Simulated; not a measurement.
# MgRe3: a listed cell, distorted in several ways

Aim: see how energy, forces, stress and gap of MgRe3 answer to moves of single atoms, further strains and shifts, swapped elements. Nothing is relaxed unless a step says so.

Method: DFT PBE, scalar-relativistic, plane waves, PAW.

**1. Starting point**

Symmetry: Fm-3m, No. 225, cubic system. The conventional cell has a = 6.229 Å, b = 6.229 Å, c = 6.229 Å, α = 90.00°, β = 90.00°, γ = 90.00°. Mg (site symmetry m-3m) has 8 Re at 2.70 Å as nearest neighbours. Re (site symmetry -43m) has 4 Mg at 2.70 Å and 4 Re at 2.70 Å as nearest neighbours. Re (site symmetry m-3m) is surrounded by 8 Re at 2.70 Å.

Coordinates:

```
CELL_PARAMETERS angstrom
0.00000 3.11453 3.11453
3.11453 0.00000 3.11453
3.11453 3.11453 0.00000
ATOMIC_POSITIONS crystal
Mg 0.00000 0.00000 0.00000
Re 0.25000 0.25000 0.25000
Re 0.50000 0.50000 0.50000
Re 0.75000 0.75000 0.75000
```

The structure comes from the Materials Project (structure only).

**2. A distortion of lower symmetry**

The change: strain xx, yy, zz, yz, xz, xy = +1.0, +1.0, -0.5, +0.0, +0.0, +0.0 %.

File input.yaml:

```yaml
crystal:
  lattice:
    - [0.0, 3.1448635027, 3.0981455827]
    - [3.1448635027, 0.0, 3.0981455827]
    - [3.1448635027, 3.1448635027, 0.0]
  atoms:
    - { symbol: Mg, position: [0.0, 0.0, 0.0] }
    - { symbol: Re, position: [0.25, 0.25, 0.25] }
    - { symbol: Re, position: [0.5, 0.5, 0.5] }
    - { symbol: Re, position: [0.75, 0.75, 0.75] }
basis:
  ecutwfc: 420
kpoints:
  mp_grid: { grid: [10, 10, 10] }
hamiltonian:
  xc: pbe
scf:
  occupations: { method: gaussian, width: 0.1 }
output:
  forces: true
  stress: true
  eigenvalues: true
```

The run is started by

```console
$ dft run input.yaml --threads 1 --pin off --max-ram 1331MiB --backend cpu --events-out ev --progress --plain --runs-dir out
```

What it wrote:

```text
Warning: RAYON_NUM_THREADS=1 ignored (pool sized by the plan → 1); use --threads N
Engine: dft, x86_64-unknown-linux-gnu
Pseudopotentials: kind: paw
Pseudopotential: Mg, paw, valence charge 10, recommended cutoff 420 eV (normal), Mg.paw
Pseudopotential: Re, paw, valence charge 15, recommended cutoff 420 eV (normal), Re.paw
Functional definition: PBE
  parameter kappa = 0.804
  parameter beta = 0.06672455060314922
  exchange = pbe_x(kappa = kappa, mu = beta*pi^2/3)
  correlation = pbe_c(beta = beta)
Crystal: 4 atoms, lattice volume = 61.282 Å³
Basis set: ecut = 420 eV, 1235 PW (Γ), exchange–correlation on 60×60×60 points (8 copies of the dense FFT grid, shifted against one another)
Bands: 33, of which v1, the nominal top of the filled ones, is band 28 counted from 1 (27 counted from 0)
Symmetry: 16 space group operations
Space group: I4/mmm (ITA 139), of the structure as read, at distance tolerance 3.9e-5 Å
k-points: 102 of 1000
Non-local potential: Mg, projectors of the file, l = 0: 3, l = 1: 2, l = 2: 1
Non-local potential: Re, projectors of the file, l = 0: 3, l = 1: 2, l = 2: 2, l = 3: 1
PAW form: soft (Blöchl's): semilocal exchange-correlation on the pseudo side does not see the compensation charge
PAW one-centre angular grid: Mg, 110 points (default); XC on 64 Gauss nodes
PAW one-centre angular grid: Re, 590 points (default); XC on 64 Gauss nodes
Initial density: superposition of atomic densities (neutral atoms: chi_scale 0, normalization atom), corrected by the library's trained network
Initial wavefunctions: pseudopotential atomic-orbital guess
Functional: x = pbe(κ = 0.804, μ = 0.2195149727645171), c = pbe(β = 0.06672455060314922)
SCF iter   1: F=—  HF=-34526.931137 eV  |F-HF|=—  |Δ(HF+E_count)|=         —  Δρ=1.08e-2  dr2=1.33e-1  ethr=1.77e-3  ⟨swp⟩=5.1  Hψ=11426  notcnv=0
preconditioner: auto → Kerker (q_TF=auto, 2.680 Å⁻¹)  [metal: Δε(μ)=0.004 eV  Ē_g=4.961 eV  σ=0.100 eV  W_gap=0.02  n_scr=14 (ndim 8)  ℏωp=22.7 eV  f_vac=0.000  D(μ)=3.04/eV (n_scr^D=26)]
SCF iter   2: F=—  HF=-34526.921297 eV  |F-HF|=—  |Δ(HF+E_count)|=   9.84e-3  Δρ=5.79e-3  dr2=3.75e-2  ethr=2.41e-4  ⟨swp⟩=1.0  Hψ=4182  notcnv=0  defer=1
SCF iter   3: F=—  HF=-34526.916732 eV  |F-HF|=—  |Δ(HF+E_count)|=   4.56e-3  Δρ=5.95e-4  dr2=2.11e-4  ethr=6.82e-5  ⟨swp⟩=2.0  Hψ=3719  notcnv=0  defer=1
SCF iter   4: F=—  HF=-34526.916705 eV  |F-HF|=—  |Δ(HF+E_count)|=   2.72e-5  Δρ=1.16e-4  dr2=1.28e-5  ethr=3.84e-7  ⟨swp⟩=2.0  Hψ=4415  notcnv=0  defer=1
SCF iter   5: F=—  HF=-34526.916705 eV  |F-HF|=—  |Δ(HF+E_count)|=   2.30e-7  Δρ=3.67e-5  dr2=1.42e-6  ethr=2.33e-8  ⟨swp⟩=2.1  Hψ=4346  notcnv=0  defer=1
SCF iter   6: F=—  HF=-34526.916704 eV  |F-HF|=—  |Δ(HF+E_count)|=   5.54e-7  Δρ=1.13e-5  dr2=1.02e-7  ethr=2.59e-9  ⟨swp⟩=2.0  Hψ=4750  notcnv=0  defer=1
SCF iter   7: F=-34526.916704 eV  HF=-34526.916704 eV  |F-HF|=1.32e-9  |Δ(HF+E_count)|=   8.08e-9  Δρ=2.01e-6  dr2=1.28e-9  ethr=1.82e-10  ⟨swp⟩=6.8  Hψ=10434  notcnv=0
the search or the solves at the SCF's close seem to have found levels that the self-consistency loop had missed (the run counts 1). By its estimate they hold under 1e-12 electrons; where the run keeps them, the occupations were computed again with them
SCF 1 converged in 7 iterations: F = -34526.916704 eV  dr2 = 1.28e-9
SCF converged after 7 iterations
Free energy (F): -34526.916704 eV
Harris-Foulkes:  -34526.916704 eV  (|F-HF|=1.32e-9)
Internal energy: -34526.903320 eV  (E = F + TS)
E sigma→0 (E₀):  -34526.910012 eV
Entropy (-TS):   -0.013384 eV (-3.346 meV/atom)
Fermi energy:    19.527378 eV
--- Per-component energies (eV) ---
  E_band       = -631.887958
  E_kinetic    = 1691.707194
  E_local      = -3920.981794  (includes V_loc(G=0)·N_el)
  E_nonlocal   = 242.316290
  E_hartree    = 1378.302010
  E_xc         = -1238.729841
  E_vxc        = -946.845654  (∫ρ·V_xc dr)
  E_paw        = -26267.708104  (= ΣΔE_a)
  E_vpaw       = -454.688954  (= ΣTr[D̂ρ^β])
  E_aug_tail   = -0.000234  (compensation charges beyond the density's cutoff)
  E_ewald      = -6411.808841
  E_smearing   = -0.013384  (= −TS)
  E_closure    = 0.000000  (closes the sum)
  Σ components = -34526.916704   (vs F -34526.916704, Δ=0.00e0)
--- Forces (eV/Å), atoms counted from 1 ---
  atom   1  Mg    -0.00000000     0.00000000    -0.00000000
  atom   2  Re    -0.00000000    -0.00000000     0.00000000
  atom   3  Re     0.00000000     0.00000000    -0.00000000
  atom   4  Re    -0.00000000    -0.00000000     0.00000000
  max |Σ_I F_I| component: 2.08e-17 eV/Å
--- Stress (GPa, compression-positive) ---
       -4.625706       0.000000       0.000000
        0.000000      -4.625706       0.000000
        0.000000       0.000000      -2.781361
  P = ⅓ Tr σ = -4.0109 GPa (-40.109 kbar)
--- Band table (eV; the first three rows and the last of 102) ---
  k-point 0: bands = ["-61.0830", "-60.2439", "-60.2289", "-54.9812", "-22.9878", "-22.9878", "-22.9733", "-22.2238", "-22.2122", "-22.2122", "-22.0312", "-22.0312", "-22.0177", "-21.7047", "-21.7047", "-21.7023", "10.1425", "14.5406", "14.5839", "15.8749", "15.8749", "15.9494", "16.6728", "16.7008", "16.7008", "20.6793", "20.7144", "20.7144", "20.9438", "21.0729", "21.8981", "22.0284", "25.5021"]
  k-point 1: bands = ["-61.0826", "-60.2438", "-60.2294", "-54.9812", "-22.9916", "-22.9898", "-22.9766", "-22.2181", "-22.2085", "-22.2055", "-22.0311", "-22.0306", "-22.0183", "-21.7108", "-21.7051", "-21.7034", "10.3025", "14.5974", "14.6395", "15.7111", "15.9332", "15.9710", "16.6976", "16.7061", "16.7466", "20.3430", "20.4659", "20.4842", "20.9115", "21.0282", "21.9300", "22.0492", "25.7685"]
  k-point 2: bands = ["-61.0817", "-60.2433", "-60.2309", "-54.9813", "-23.0014", "-22.9954", "-22.9833", "-22.2043", "-22.1994", "-22.1804", "-22.0450", "-22.0286", "-22.0217", "-21.7204", "-21.7060", "-21.7047", "10.7669", "14.7649", "14.8039", "15.4298", "16.0339", "16.0443", "16.5581", "16.7746", "16.8041", "19.6973", "19.8933", "19.9188", "20.8786", "20.9628", "21.8830", "21.9909", "24.2447"]
  k-point 101: bands = ["-61.0781", "-60.2414", "-60.2366", "-54.9814", "-23.0789", "-23.0789", "-22.9059", "-22.2577", "-22.0941", "-22.0941", "-22.0597", "-22.0597", "-22.0262", "-21.7397", "-21.6982", "-21.6982", "13.6867", "13.9032", "14.0644", "14.9918", "16.2274", "16.2274", "16.6523", "17.9267", "18.3171", "18.3171", "19.5728", "19.5728", "20.3205", "20.4583", "21.1937", "21.6843", "21.6843"]
```

It took 8.6 s on 1 thread of an x86-64 CPU, shared host; peak memory 0.49 GiB.

**3. A single atom displaced**

Against the listed cell: atom 1 (Mg) moved by 0.15 Å.

Changes to input.yaml since step 2:

```diff
@@ -2,7 +2,7 @@
   lattice:
-    - [0.0, 3.1448635027, 3.0981455827]
-    - [3.1448635027, 0.0, 3.0981455827]
-    - [3.1448635027, 3.1448635027, 0.0]
+    - [0.0, 3.114528, 3.114528]
+    - [3.114528, 0.0, 3.114528]
+    - [3.114528, 3.114528, 0.0]
   atoms:
-    - { symbol: Mg, position: [0.0, 0.0, 0.0] }
+    - { symbol: Mg, position: [-0.0207045819, -0.0271357329, 0.021677442] }
     - { symbol: Re, position: [0.25, 0.25, 0.25] }
```

The run is started by

```console
$ dft run input.yaml --threads 1 --pin off --max-ram 1331MiB --backend cpu --events-out ev --progress --plain --runs-dir out
```

What it wrote:

```text
Warning: RAYON_NUM_THREADS=1 ignored (pool sized by the plan → 1); use --threads N
[... 9 set-up lines as earlier in the session ...]
Crystal: 4 atoms, lattice volume = 60.424 Å³
Basis set: ecut = 420 eV, 1243 PW (Γ), exchange–correlation on 60×60×60 points (8 copies of the dense FFT grid, shifted against one another)
Bands: 33, of which v1, the nominal top of the filled ones, is band 28 counted from 1 (27 counted from 0)
Symmetry: 1 space group operations
Space group: P1 (ITA 1), of the structure as read, at distance tolerance 3.9e-5 Å
k-points: 504 of 1000 (time reversal used)
[... 8 set-up lines as earlier in the session ...]
SCF iter   1: F=—  HF=-34526.826887 eV  |F-HF|=—  |Δ(HF+E_count)|=         —  Δρ=1.10e-2  dr2=1.35e-1  ethr=1.77e-3  ⟨swp⟩=5.2  Hψ=56586  notcnv=0
preconditioner: auto → Kerker (q_TF=auto, 2.686 Å⁻¹)  [metal: Δε(μ)=0.000 eV  Ē_g=5.046 eV  σ=0.100 eV  W_gap=0.00  n_scr=14 (ndim 8)  ℏωp=22.9 eV  f_vac=0.000  D(μ)=3.18/eV (n_scr^D=26)]
SCF iter   2: F=—  HF=-34526.816610 eV  |F-HF|=—  |Δ(HF+E_count)|=   1.03e-2  Δρ=5.91e-3  dr2=3.87e-2  ethr=2.46e-4  ⟨swp⟩=1.0  Hψ=20664  notcnv=0
SCF iter   3: F=—  HF=-34526.811829 eV  |F-HF|=—  |Δ(HF+E_count)|=   4.78e-3  Δρ=6.11e-4  dr2=2.23e-4  ethr=7.04e-5  ⟨swp⟩=2.0  Hψ=18357  notcnv=0
SCF iter   4: F=—  HF=-34526.811801 eV  |F-HF|=—  |Δ(HF+E_count)|=   2.79e-5  Δρ=1.18e-4  dr2=1.28e-5  ethr=4.05e-7  ⟨swp⟩=2.0  Hψ=21917  notcnv=0
SCF iter   5: F=—  HF=-34526.811788 eV  |F-HF|=—  |Δ(HF+E_count)|=   1.37e-5  Δρ=3.89e-5  dr2=1.60e-6  ethr=2.32e-8  ⟨swp⟩=2.3  Hψ=22815  notcnv=0
SCF iter   6: F=—  HF=-34526.811787 eV  |F-HF|=—  |Δ(HF+E_count)|=   6.28e-7  Δρ=1.14e-5  dr2=1.02e-7  ethr=2.90e-9  ⟨swp⟩=2.0  Hψ=23583  notcnv=0
SCF iter   7: F=-34526.811787 eV  HF=-34526.811787 eV  |F-HF|=2.28e-9  |Δ(HF+E_count)|=   9.24e-9  Δρ=2.42e-6  dr2=2.20e-9  ethr=1.82e-10  ⟨swp⟩=7.0  Hψ=52125  notcnv=0
SCF 1 converged in 7 iterations: F = -34526.811787 eV  dr2 = 2.20e-9
SCF converged after 7 iterations
Free energy (F): -34526.811787 eV
Harris-Foulkes:  -34526.811787 eV  (|F-HF|=2.28e-9)
Internal energy: -34526.798027 eV  (E = F + TS)
E sigma→0 (E₀):  -34526.804907 eV
Entropy (-TS):   -0.013760 eV (-3.440 meV/atom)
Fermi energy:    19.853161 eV
--- Per-component energies (eV) ---
  E_band       = -614.889921
  E_kinetic    = 1694.444577
  E_local      = -3889.243818  (includes V_loc(G=0)·N_el)
  E_nonlocal   = 242.242440
  E_hartree    = 1370.216920
  E_xc         = -1239.729738
  E_vxc        = -948.153786  (∫ρ·V_xc dr)
  E_paw        = -26267.702612  (= ΣΔE_a)
  E_vpaw       = -454.614285  (= ΣTr[D̂ρ^β])
  E_aug_tail   = -0.000230  (compensation charges beyond the density's cutoff)
  E_ewald      = -6437.025564
  E_smearing   = -0.013760  (= −TS)
  E_closure    = 0.000000  (closes the sum)
  Σ components = -34526.811787   (vs F -34526.811787, Δ=0.00e0)
--- Forces (eV/Å), atoms counted from 1 ---
  atom   1  Mg     0.18779203    -0.03348450     1.60034923
  atom   2  Re    -0.08598073     0.05018908    -0.66170401
  atom   3  Re    -0.02866571     0.00510234    -0.27843215
  atom   4  Re    -0.07314638    -0.02180675    -0.66022132
  max |Σ_I F_I| component: 8.25e-6 eV/Å
--- Stress (GPa, compression-positive) ---
        0.369433      -0.002890       0.130325
       -0.002890       0.375241      -0.023255
        0.130325      -0.023255      -0.006484
  P = ⅓ Tr σ = 0.2461 GPa (2.461 kbar)
--- Band table (eV; the first three rows and the last of 504) ---
  k-point 0: bands = ["-60.7462", "-59.9025", "-59.8868", "-54.6533", "-22.6626", "-22.6612", "-22.6612", "-21.8990", "-21.8988", "-21.8874", "-21.6910", "-21.6909", "-21.6885", "-21.3709", "-21.3635", "-21.3635", "10.3823", "14.7760", "14.7841", "16.1742", "16.1743", "16.1820", "16.9724", "16.9725", "16.9810", "21.0372", "21.0554", "21.0556", "21.3659", "21.3710", "22.3427", "22.3458", "25.8514"]
  k-point 1: bands = ["-60.7458", "-59.9024", "-59.8873", "-54.6533", "-22.6665", "-22.6653", "-22.6632", "-21.8959", "-21.8937", "-21.8774", "-21.6943", "-21.6904", "-21.6851", "-21.3763", "-21.3665", "-21.3639", "10.5446", "14.8342", "14.8429", "15.9853", "16.2237", "16.2300", "16.9842", "16.9899", "17.0342", "20.6804", "20.8173", "20.8206", "21.3254", "21.3312", "22.3698", "22.3716", "26.1186"]
  k-point 2: bands = ["-60.7447", "-59.9020", "-59.8889", "-54.6534", "-22.6772", "-22.6761", "-22.6665", "-21.8836", "-21.8806", "-21.8501", "-21.7081", "-21.6893", "-21.6871", "-21.3872", "-21.3687", "-21.3652", "11.0153", "15.0047", "15.0157", "15.6976", "16.3075", "16.3128", "16.8524", "17.0732", "17.0796", "20.0260", "20.2334", "20.2379", "21.2740", "21.2799", "22.3159", "22.3167", "24.6570"]
  k-point 503: bands = ["-60.7420", "-59.8977", "-59.8961", "-54.6535", "-22.7037", "-22.7027", "-22.6574", "-21.8584", "-21.8506", "-21.8405", "-21.7334", "-21.6827", "-21.6806", "-21.3891", "-21.3750", "-21.3689", "13.3125", "14.2433", "15.6940", "15.6960", "16.0020", "16.2707", "16.2715", "17.6668", "17.6752", "18.5286", "18.7373", "18.7474", "21.2381", "21.2411", "21.7092", "21.7105", "22.5766"]
```

Wall time 64 s (1 thread of an x86-64 CPU, shared host); peak memory 1 GiB.

**4. A single atom displaced**

Against the listed cell: atom 1 (Mg) moved by 0.09 Å.

Changes to input.yaml since step 3:

```diff
@@ -6,3 +6,3 @@
   atoms:
-    - { symbol: Mg, position: [-0.0207045819, -0.0271357329, 0.021677442] }
+    - { symbol: Mg, position: [0.013437028, 0.0016920702, 0.0088231668] }
     - { symbol: Re, position: [0.25, 0.25, 0.25] }
@@ -22 +22,5 @@
   eigenvalues: true
+  write_density: true
+  write_potential: true
+  elf: true
+  volumetric_format: npy
```

The run is started by

```console
$ dft run input.yaml --threads 1 --pin off --max-ram 1331MiB --backend cpu --events-out ev --progress --plain --runs-dir out
```

What it wrote:

```text
Warning: RAYON_NUM_THREADS=1 ignored (pool sized by the plan → 1); use --threads N
[... 9 set-up lines as earlier in the session ...]
Crystal: 4 atoms, lattice volume = 60.424 Å³
Basis set: ecut = 420 eV, 1243 PW (Γ), exchange–correlation on 60×60×60 points (8 copies of the dense FFT grid, shifted against one another)
Bands: 33, of which v1, the nominal top of the filled ones, is band 28 counted from 1 (27 counted from 0)
[... 2 set-up lines as earlier in the session ...]
k-points: 504 of 1000 (time reversal used)
[... 8 set-up lines as earlier in the session ...]
SCF iter   1: F=—  HF=-34526.903048 eV  |F-HF|=—  |Δ(HF+E_count)|=         —  Δρ=1.07e-2  dr2=1.27e-1  ethr=1.77e-3  ⟨swp⟩=5.2  Hψ=56488  notcnv=0
preconditioner: auto → Kerker (q_TF=auto, 2.686 Å⁻¹)  [metal: Δε(μ)=0.000 eV  Ē_g=5.046 eV  σ=0.100 eV  W_gap=0.00  n_scr=14 (ndim 8)  ℏωp=22.9 eV  f_vac=0.000  D(μ)=3.12/eV (n_scr^D=26)]
SCF iter   2: F=—  HF=-34526.893458 eV  |F-HF|=—  |Δ(HF+E_count)|=   9.59e-3  Δρ=5.75e-3  dr2=3.63e-2  ethr=2.31e-4  ⟨swp⟩=1.0  Hψ=20664  notcnv=0
SCF iter   3: F=—  HF=-34526.888959 eV  |F-HF|=—  |Δ(HF+E_count)|=   4.50e-3  Δρ=5.95e-4  dr2=2.12e-4  ethr=6.59e-5  ⟨swp⟩=2.0  Hψ=18362  notcnv=0
SCF iter   4: F=—  HF=-34526.888931 eV  |F-HF|=—  |Δ(HF+E_count)|=   2.89e-5  Δρ=1.17e-4  dr2=1.26e-5  ethr=3.85e-7  ⟨swp⟩=2.0  Hψ=21910  notcnv=0
SCF iter   5: F=—  HF=-34526.888925 eV  |F-HF|=—  |Δ(HF+E_count)|=   5.87e-6  Δρ=3.78e-5  dr2=1.49e-6  ethr=2.29e-8  ⟨swp⟩=2.2  Hψ=22153  notcnv=0
```

Wall time 73 s (1 thread of an x86-64 CPU, shared host).

The run hit its time limit, so its numbers aren't used.

(Part 1 of 2 ends here.)
